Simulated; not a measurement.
# K2CO3: a trial structure relaxed, part 3 of 3

Where does K2CO3 go from the start given, structure listed in a database for this formula (P6_3/mmc, No. 194)?

DFT PBE, scalar-relativistic, plane waves, PAW. Earlier steps stand in the parts before.

### Step 4. Changed: xc_grid 3

File input.yaml:

```yaml
crystal:
  lattice:
    - [5.7776385755, 0.0, 0.0]
    - [-2.8888192878, 5.0035817803, 0.0]
    - [0.0, 0.0, 7.1435113453]
  atoms:
    - { symbol: K, position: [0.6666666667, 0.3333333333, 0.75] }
    - { symbol: K, position: [0.3333333333, 0.6666666667, 0.25] }
    - { symbol: K, position: [0.0, 0.0, 0.5] }
    - { symbol: K, position: [0.0, 0.0, 0.0] }
    - { symbol: C, position: [0.3333333333, 0.6666666667, 0.75] }
    - { symbol: C, position: [0.6666666667, 0.3333333333, 0.25] }
    - { symbol: O, position: [0.5933797066, 0.7966898533, 0.75] }
    - { symbol: O, position: [0.4066202934, 0.2033101467, 0.25] }
    - { symbol: O, position: [0.7966898533, 0.5933797066, 0.25] }
    - { symbol: O, position: [0.2033101467, 0.7966898533, 0.75] }
    - { symbol: O, position: [0.2033101467, 0.4066202934, 0.75] }
    - { symbol: O, position: [0.7966898533, 0.2033101467, 0.25] }
basis:
  ecutwfc: 420
  xc_grid: 3
kpoints:
  mp_grid: { grid: [6, 6, 4] }
hamiltonian:
  xc: pbe
scf:
  occupations: { method: gaussian, width: 0.02 }
output:
  forces: true
  eigenvalues: true
  stress: true
```

Started as:

```console
$ dft run input.yaml --threads 1 --pin off --max-ram 2560MiB --backend cpu --events-out ev --progress --plain --runs-dir out
```

Output, cut to the lines that bear on the results:

```text
Warning: RAYON_NUM_THREADS=1 ignored (pool sized by the plan → 1); use --threads N
[...]
Pseudopotentials: kind: paw
Pseudopotential: K, paw, valence charge 9, recommended cutoff 420 eV (normal), K.paw
Pseudopotential: C, paw, valence charge 4, recommended cutoff 420 eV (normal), C.paw
Pseudopotential: O, paw, valence charge 6, recommended cutoff 420 eV (normal), O.paw
Functional definition: PBE
[...]
Crystal: 12 atoms, lattice volume = 206.511 Å³
[...]
  atom   5  C      0.00000000    -0.00000000     0.00000000
  atom   6  C     -0.00000000     0.00000000     0.00000000
  atom   7  O      0.00057742     0.00033337     0.00000000
  atom   8  O     -0.00057742    -0.00033337     0.00000000
[...]
--- Stress (GPa, compression-positive) ---
       -0.002360      -0.000000       0.000000
       -0.000000      -0.002360       0.000000
        0.000000       0.000000       0.027580
  P = ⅓ Tr σ = 0.0076 GPa (0.076 kbar)
--- Band table (eV; the first three rows and the last of 21) ---
[...]
```

Run time: 11 s. Hardware: 1 thread of Arm Neoverse V1, shared host; peak memory 0.54 GiB.

```tsv
run	ending	energy change	pressure (GPa)	gap (eV)	force (eV/Å)	cycles	time
step 3	converged	0	0.0	3.30	0.00	-	2.2 min
variant	converged	0.0 meV/atom	0.0	3.30	0.00	6	11 s
```

Changing the numerical grids leaves the energy as it was (0.0 meV/atom).

### Step 5. Relaxation repeated from the new cell

File input.yaml:

```yaml
crystal:
  lattice:
    - [5.7776385755, 0.0, 0.0]
    - [-2.8888192878, 5.0035817803, 0.0]
    - [0.0, 0.0, 7.1435113453]
  atoms:
    - { symbol: K, position: [0.6666666667, 0.3333333333, 0.75] }
    - { symbol: K, position: [0.3333333333, 0.6666666667, 0.25] }
    - { symbol: K, position: [0.0, 0.0, 0.5] }
    - { symbol: K, position: [0.0, 0.0, 0.0] }
    - { symbol: C, position: [0.3333333333, 0.6666666667, 0.75] }
    - { symbol: C, position: [0.6666666667, 0.3333333333, 0.25] }
    - { symbol: O, position: [0.5933797066, 0.7966898533, 0.75] }
    - { symbol: O, position: [0.4066202934, 0.2033101467, 0.25] }
    - { symbol: O, position: [0.7966898533, 0.5933797066, 0.25] }
    - { symbol: O, position: [0.2033101467, 0.7966898533, 0.75] }
    - { symbol: O, position: [0.2033101467, 0.4066202934, 0.75] }
    - { symbol: O, position: [0.7966898533, 0.2033101467, 0.25] }
basis:
  ecutwfc: 420
kpoints:
  mp_grid: { grid: [6, 6, 4] }
hamiltonian:
  xc: pbe
scf:
  occupations: { method: gaussian, width: 0.02 }
output:
  forces: true
  stress: true
  eigenvalues: true
relax:
  adjacent_minimum: "off"
  f_tol: 0.01
  max_steps: 80
  cell: { stress_tol: 0.05 }
```

Started as:

```console
$ dft run input.yaml --threads 1 --pin off --max-ram 2560MiB --backend cpu --events-out ev --progress --plain --runs-dir out
```

Output:

```text
Warning: RAYON_NUM_THREADS=1 ignored (pool sized by the plan → 1); use --threads N
[... 10 set-up lines as earlier in the session ...]
Crystal: 12 atoms, lattice volume = 206.511 Å³
Basis set: ecut = 420 eV, 4055 PW (Γ), exchange–correlation on 80×80×96 points (8 copies of the dense FFT grid, shifted against one another)
Bands: 52, of which v1, the nominal top of the filled ones, is band 40 counted from 1 (39 counted from 0)
[... 1 set-up line as earlier in the session ...]
Space group: P63/mmc (ITA 194), of the structure as read, at distance tolerance 5.9e-5 Å
k-points: 21 of 144
[... 10 set-up lines as earlier in the session ...]
SCF iter   1: F=—  HF=-10064.062167 eV  |F-HF|=—  |Δ(HF+E_count)|=         —  Δρ=1.45e-3  dr2=4.80e-3  ethr=1.77e-3  ⟨swp⟩=7.7  Hψ=5135  notcnv=0  defer=8
preconditioner: auto → Resta (q_TF=auto, 2.329 Å⁻¹)  ε∞=2.9  [insulator: Δε(μ)=3.337 eV  Ē_g=15.710 eV  σ=0.020 eV  W_gap=1.00  n_scr=40 (ndim 8)  ℏωp=21.9 eV  f_vac=0.157  D(μ)=0.00/eV (n_scr^D=0)  ε∞_Penn≈2.9]
SCF iter   2: F=—  HF=-10064.061751 eV  |F-HF|=—  |Δ(HF+E_count)|=   4.16e-4  Δρ=6.94e-4  dr2=7.29e-4  ethr=6.00e-6  ⟨swp⟩=2.4  Hψ=2083  notcnv=0  defer=143
SCF iter   3: F=—  HF=-10064.062450 eV  |F-HF|=—  |Δ(HF+E_count)|=   6.99e-4  Δρ=2.99e-4  dr2=2.48e-4  ethr=9.11e-7  ⟨swp⟩=2.7  Hψ=1641  notcnv=0  defer=143
SCF iter   4: F=—  HF=-10064.062623 eV  |F-HF|=—  |Δ(HF+E_count)|=   1.73e-4  Δρ=9.65e-5  dr2=1.99e-5  ethr=3.10e-7  ⟨swp⟩=2.0  Hψ=1526  notcnv=0  defer=143
SCF iter   5: F=—  HF=-10064.062785 eV  |F-HF|=—  |Δ(HF+E_count)|=   1.61e-4  Δρ=3.26e-5  dr2=1.47e-6  ethr=2.49e-8  ⟨swp⟩=2.0  Hψ=1682  notcnv=0  defer=143
SCF iter   6: F=-10064.062788 eV  HF=-10064.062788 eV  |F-HF|=4.02e-8  |Δ(HF+E_count)|=   3.62e-6  Δρ=4.92e-6  dr2=5.52e-8  ethr=1.25e-10  ⟨swp⟩=10.0  Hψ=5814  notcnv=0
SCF 1 converged in 6 iterations: F = -10064.062788 eV  dr2 = 5.52e-8
relax step   1: F+E_penalty+E_count = -10064.06278832 eV  Δ(F+E_penalty+E_count) = +0.000e0 eV  max|allowed force component| = 6.490e-4 eV/Å  Δτ_max = 0.0000 Å  P = +0.008 GPa  Ω = 206.511 Å³  (6 SCF iters, dr2 threshold 1.00e-7 eV, accepted)
[... 1 set-up line as earlier in the session ...]
Initial wavefunctions: pseudopotential atomic-orbital guess (no wavefunctions were taken with the density)
iter 1 solved again at ethr=3.77e-8 eV; its pass at ethr=3.10e-3 eV (dr2=3.02e-5 eV) is discarded
SCF iter   1: F=—  HF=-10064.062637 eV  |F-HF|=—  |Δ(HF+E_count)|=         —  Δρ=6.02e-6  dr2=8.17e-8  ethr=3.77e-8  ⟨swp⟩=4.2  Hψ=8590  notcnv=0
preconditioner: auto → Resta (q_TF=auto, 2.329 Å⁻¹)  ε∞=3.0  [insulator: Δε(μ)=3.298 eV  Ē_g=15.694 eV  σ=0.020 eV  W_gap=1.00  n_scr=40 (ndim 8)  ℏωp=21.9 eV  f_vac=0.159  D(μ)=0.00/eV (n_scr^D=0)  ε∞_Penn≈3.0]
SCF iter   2: F=—  HF=-10064.062788 eV  |F-HF|=—  |Δ(HF+E_count)|=   1.51e-4  Δρ=3.08e-6  dr2=2.32e-8  ethr=1.02e-10  ⟨swp⟩=3.0  Hψ=2352  notcnv=0
SCF iter   3: F=—  HF=-10064.062788 eV  |F-HF|=—  |Δ(HF+E_count)|=   2.37e-8  Δρ=1.75e-6  dr2=8.08e-9  ethr=2.90e-11  ⟨swp⟩=2.8  Hψ=1766  notcnv=0
SCF iter   4: F=—  HF=-10064.062788 eV  |F-HF|=—  |Δ(HF+E_count)|=   1.31e-8  Δρ=6.47e-7  dr2=4.92e-10  ethr=1.01e-11  ⟨swp⟩=2.0  Hψ=1702  notcnv=0
SCF iter   5: F=—  HF=-10064.062788 eV  |F-HF|=—  |Δ(HF+E_count)|=  4.89e-10  Δρ=3.17e-7  dr2=1.82e-10  ethr=1.00e-12  ⟨swp⟩=5.7  Hψ=3979  notcnv=0
SCF iter   6: F=-10064.062788 eV  HF=-10064.062788 eV  |F-HF|=8.37e-11  |Δ(HF+E_count)|=  1.89e-10  Δρ=1.56e-7  dr2=3.41e-11  ethr=1.00e-12  ⟨swp⟩=4.0  Hψ=3449  notcnv=0
SCF 2 converged in 6 iterations: F = -10064.062788 eV  dr2 = 3.41e-11
relax step   2: F+E_penalty+E_count = -10064.06278834 eV  Δ(F+E_penalty+E_count) = -1.692e-8 eV  max|allowed force component| = 7.080e-4 eV/Å  Δτ_max = 0.0000 Å  P = +0.008 GPa  Ω = 206.511 Å³  stress off target by 2.77e-2 GPa  SCF on the basis re-selected at this cell (its energy is not comparable with the rows above)  (6 SCF iters)
basis re-selected at this cell: Δ(F+E_penalty+E_count) = -1.692e-8 eV, ΔP = +0.000 GPa vs the last step (what re-selecting the basis moved, of the pressure what is left beyond the Pulay correction that the steps carried, after the strain that the cell walked since its last selection, with what the two solves' SCF thresholds leave and, on support functions, any second-order correction that the steps lacked; it is no measure of the basis error at this ecutwfc). This SCF's stress stands 2.77e-2 GPa from its target on what of the cell is left free (relax.cell.stress_tol is 5.00e-2 GPa) and its largest allowed force component is 7.08e-4 eV/Å (relax.f_tol is 1.00e-2 eV/Å): within both
SCF converged after 6 iterations
Free energy (F): -10064.062788 eV
Harris-Foulkes:  -10064.062788 eV  (|F-HF|=8.37e-11)
Internal energy: -10064.062788 eV  (E = F + TS)
E sigma→0 (E₀):  -10064.062788 eV
Fermi energy:    5.230410 eV
--- Per-component energies (eV) ---
  E_band       = -597.425297
  E_kinetic    = 2253.261072
  E_local      = -5336.435610  (includes V_loc(G=0)·N_el)
  E_nonlocal   = 392.769715
  E_hartree    = 1890.857161
  E_xc         = -1080.494353
  E_vxc        = -1344.495238  (∫ρ·V_xc dr)
  E_paw        = -4275.282681  (= ΣΔE_a)
  E_vpaw       = -344.254296  (= ΣTr[D̂ρ^β])
  E_aug_tail   = 0.014831  (compensation charges beyond the density's cutoff)
  E_ewald      = -3908.752923
  E_smearing   = -0.000000  (= −TS)
  E_closure    = 0.000000  (closes the sum)
  Σ components = -10064.062788   (vs F -10064.062788, Δ=0.00e0)
--- Forces (eV/Å), atoms counted from 1 ---
  atom   1  K      0.00000000    -0.00000000     0.00000000
  atom   2  K     -0.00000000     0.00000000     0.00000000
  atom   3  K      0.00000000     0.00000000     0.00000000
  atom   4  K     -0.00000000     0.00000000     0.00000000
  atom   5  C      0.00000000    -0.00000000     0.00000000
  atom   6  C     -0.00000000     0.00000000     0.00000000
  atom   7  O      0.00061313     0.00035399     0.00000000
  atom   8  O     -0.00061313    -0.00035399     0.00000000
  atom   9  O     -0.00000000     0.00070798     0.00000000
  atom  10  O     -0.00061313     0.00035399     0.00000000
  atom  11  O      0.00000000    -0.00070798     0.00000000
  atom  12  O      0.00061313    -0.00035399     0.00000000
  max |Σ_I F_I| component: 1.05e-17 eV/Å
--- Stress (GPa, compression-positive) ---
       -0.002258      -0.000000       0.000000
       -0.000000      -0.002258       0.000000
        0.000000       0.000000       0.027661
  P = ⅓ Tr σ = 0.0077 GPa (0.077 kbar)
--- Band table (eV; the first three rows and the last of 21) ---
  k-point 0: bands = ["-25.4734", "-25.4681", "-24.9377", "-24.8933", "-17.8928", "-17.8888", "-14.7952", "-14.7952", "-14.7784", "-14.7784", "-9.1248", "-9.0820", "-8.9773", "-8.9773", "-8.9411", "-8.9411", "-8.8007", "-8.4516", "-8.4516", "-8.4378", "-8.4378", "-8.2343", "-4.0886", "-3.6511", "-2.1579", "-2.1579", "-2.1288", "-1.9754", "-1.9754", "-1.8440", "1.8266", "1.8266", "1.9347", "1.9347", "1.9826", "1.9826", "2.1108", "2.1108", "3.5284", "3.5816", "6.8792", "8.6093", "9.2719", "9.9015", "9.9015", "10.4404", "10.4853", "10.7959", "10.8215", "10.8215", "11.4410", "11.6658"]
  k-point 1: bands = ["-25.4726", "-25.4689", "-24.9313", "-24.8999", "-17.8924", "-17.8895", "-14.7927", "-14.7927", "-14.7808", "-14.7808", "-9.1176", "-9.0864", "-8.9728", "-8.9728", "-8.9473", "-8.9473", "-8.7229", "-8.4489", "-8.4489", "-8.4392", "-8.4392", "-8.3244", "-4.0192", "-3.7119", "-2.1312", "-2.1312", "-2.0996", "-2.0022", "-2.0022", "-1.9005", "1.8270", "1.8270", "1.8825", "1.8825", "2.0414", "2.0414", "2.1108", "2.1108", "3.5363", "3.5738", "7.2135", "8.5160", "9.1972", "9.7587", "9.9773", "9.9773", "10.6796", "10.6796", "10.7689", "11.2293", "11.3843", "11.3843"]
  k-point 2: bands = ["-25.4707", "-25.4707", "-24.9156", "-24.9156", "-17.8910", "-17.8910", "-14.7867", "-14.7867", "-14.7867", "-14.7867", "-9.1003", "-9.1003", "-8.9609", "-8.9609", "-8.9609", "-8.9609", "-8.5299", "-8.5299", "-8.4434", "-8.4434", "-8.4434", "-8.4434", "-3.8611", "-3.8611", "-2.0667", "-2.0667", "-2.0667", "-2.0667", "-2.0137", "-2.0137", "1.8405", "1.8405", "1.8405", "1.8405", "2.0941", "2.0941", "2.0941", "2.0941", "3.5550", "3.5550", "8.0044", "8.0044", "9.1727", "9.1727", "10.2521", "10.2521", "10.2521", "10.2521", "11.3913", "11.3913", "11.4327", "11.4327"]
  k-point 20: bands = ["-25.4685", "-25.4685", "-24.9164", "-24.9164", "-17.8972", "-17.8972", "-14.8181", "-14.8181", "-14.7861", "-14.7861", "-9.1087", "-9.1087", "-8.9319", "-8.9319", "-8.8953", "-8.8953", "-8.4720", "-8.4720", "-8.4561", "-8.4561", "-8.4530", "-8.4530", "-3.7139", "-3.7139", "-2.1992", "-2.1992", "-2.0843", "-2.0843", "-1.9323", "-1.9323", "1.4846", "1.4846", "1.7585", "1.7585", "2.0142", "2.0142", "2.0317", "2.0317", "3.2432", "3.2432", "9.0570", "9.0570", "9.5752", "9.5752", "9.7478", "9.7478", "10.2739", "10.2739", "11.3010", "11.3010", "11.6522", "11.6522"]
--- Relaxed structure (1 steps of the walk, 1 accepted, 1 SCFs on fresh bases) ---
  F+E_penalty+E_count = -10064.06278834 eV   max|allowed force component| = 7.080e-4 eV/Å   (the final SCF, on the basis selected at the relaxed cell)
  cell:  # Å, volume = 206.5110 Å³
    - [5.7776385755185125, 2.886750132710291e-11, 0.0]
    - [-2.8888192877842562, 5.003581780269535, 0.0]
    - [0.0, 0.0, 7.1435113453]
  atoms:
    - { symbol: K, position: [0.6666666666666666, 0.33333333333333337, 0.7500000000000001] }
    - { symbol: K, position: [0.3333333333333333, 0.6666666666666667, 0.25] }
    - { symbol: K, position: [0.0, 0.0, 0.5] }
    - { symbol: K, position: [0.0, 0.0, 0.0] }
    - { symbol: C, position: [0.3333333333333333, 0.6666666666666667, 0.7500000000000001] }
    - { symbol: C, position: [0.6666666666666666, 0.33333333333333337, 0.25] }
    - { symbol: O, position: [0.5933797066, 0.7966898533, 0.7500000000000001] }
    - { symbol: O, position: [0.40662029340000005, 0.20331014670000006, 0.25] }
    - { symbol: O, position: [0.7966898533, 0.5933797066000001, 0.25] }
    - { symbol: O, position: [0.20331014670000003, 0.7966898533, 0.7500000000000001] }
    - { symbol: O, position: [0.20331014670000003, 0.40662029340000005, 0.7500000000000001] }
    - { symbol: O, position: [0.7966898533000001, 0.20331014670000006, 0.25] }
```

It took 29 s on 1 thread of Arm Neoverse V1, shared host; peak memory 0.49 GiB.

The steps of the relaxation:

| step | E - E(step 1) (eV/cell) | largest force component (eV/Å) | pressure (GPa) | volume (Å³) |
| --- | --- | --- | --- | --- |
| 1 | 0.0000 | 0.0006 | 0.01 | 206.51 |
| 2 | 0.0000 | 0.0007 | 0.01 | 206.51 |

Step 1 is the start. Step 2 repeats the geometry before it on a plane-wave basis chosen anew for that cell, so its energy need not be comparable with the rows above.

|  | before | after | change |
| --- | --- | --- | --- |
| a (Å) | 5.778 | 5.778 | 0.0 % |
| b (Å) | 5.778 | 5.778 | 0.0 % |
| c (Å) | 7.144 | 7.144 | 0.0 % |
| volume (Å³/atom) | 17.21 | 17.21 | 0.0 % |
| shortest distance (Å) | 1.301 | 1.301 | 0.0 % |
| space group (0.01 Å) | P6_3/mmc | P6_3/mmc | same |

Forces and stress were held to the start's 24 operations: a distortion of lower symmetry was not tested.

### Step 6. Results

What follows sums up all 3 parts. Changes of volume or cell count from the first structure of part 1.

Formation energies count from the elements, computed with the same settings in runs not shown here.

| quantity | value |
| --- | --- |
| cell | a = 5.778 Å, b = 5.778 Å, c = 7.144 Å, α = 90.00°, β = 90.00°, γ = 120.00° |
| space group | P6_3/mmc (No. 194) |
| volume | 17.21 Å³/atom |
| gap on the mesh | 3.30 eV |
| formation energy from the elements | -1.769 eV/atom |

**Reading.** The space group stayed P6_3/mmc, and from the first guess the volume went from 16.22 to 17.21 Å³/atom. With -1.77 eV/atom it lies under the elements, which doesn't yet make it stable against other compounds of them.

These are semilocal Kohn-Sham gaps, which aren't the measured quantity. Such gaps usually fall short of the measured ones.
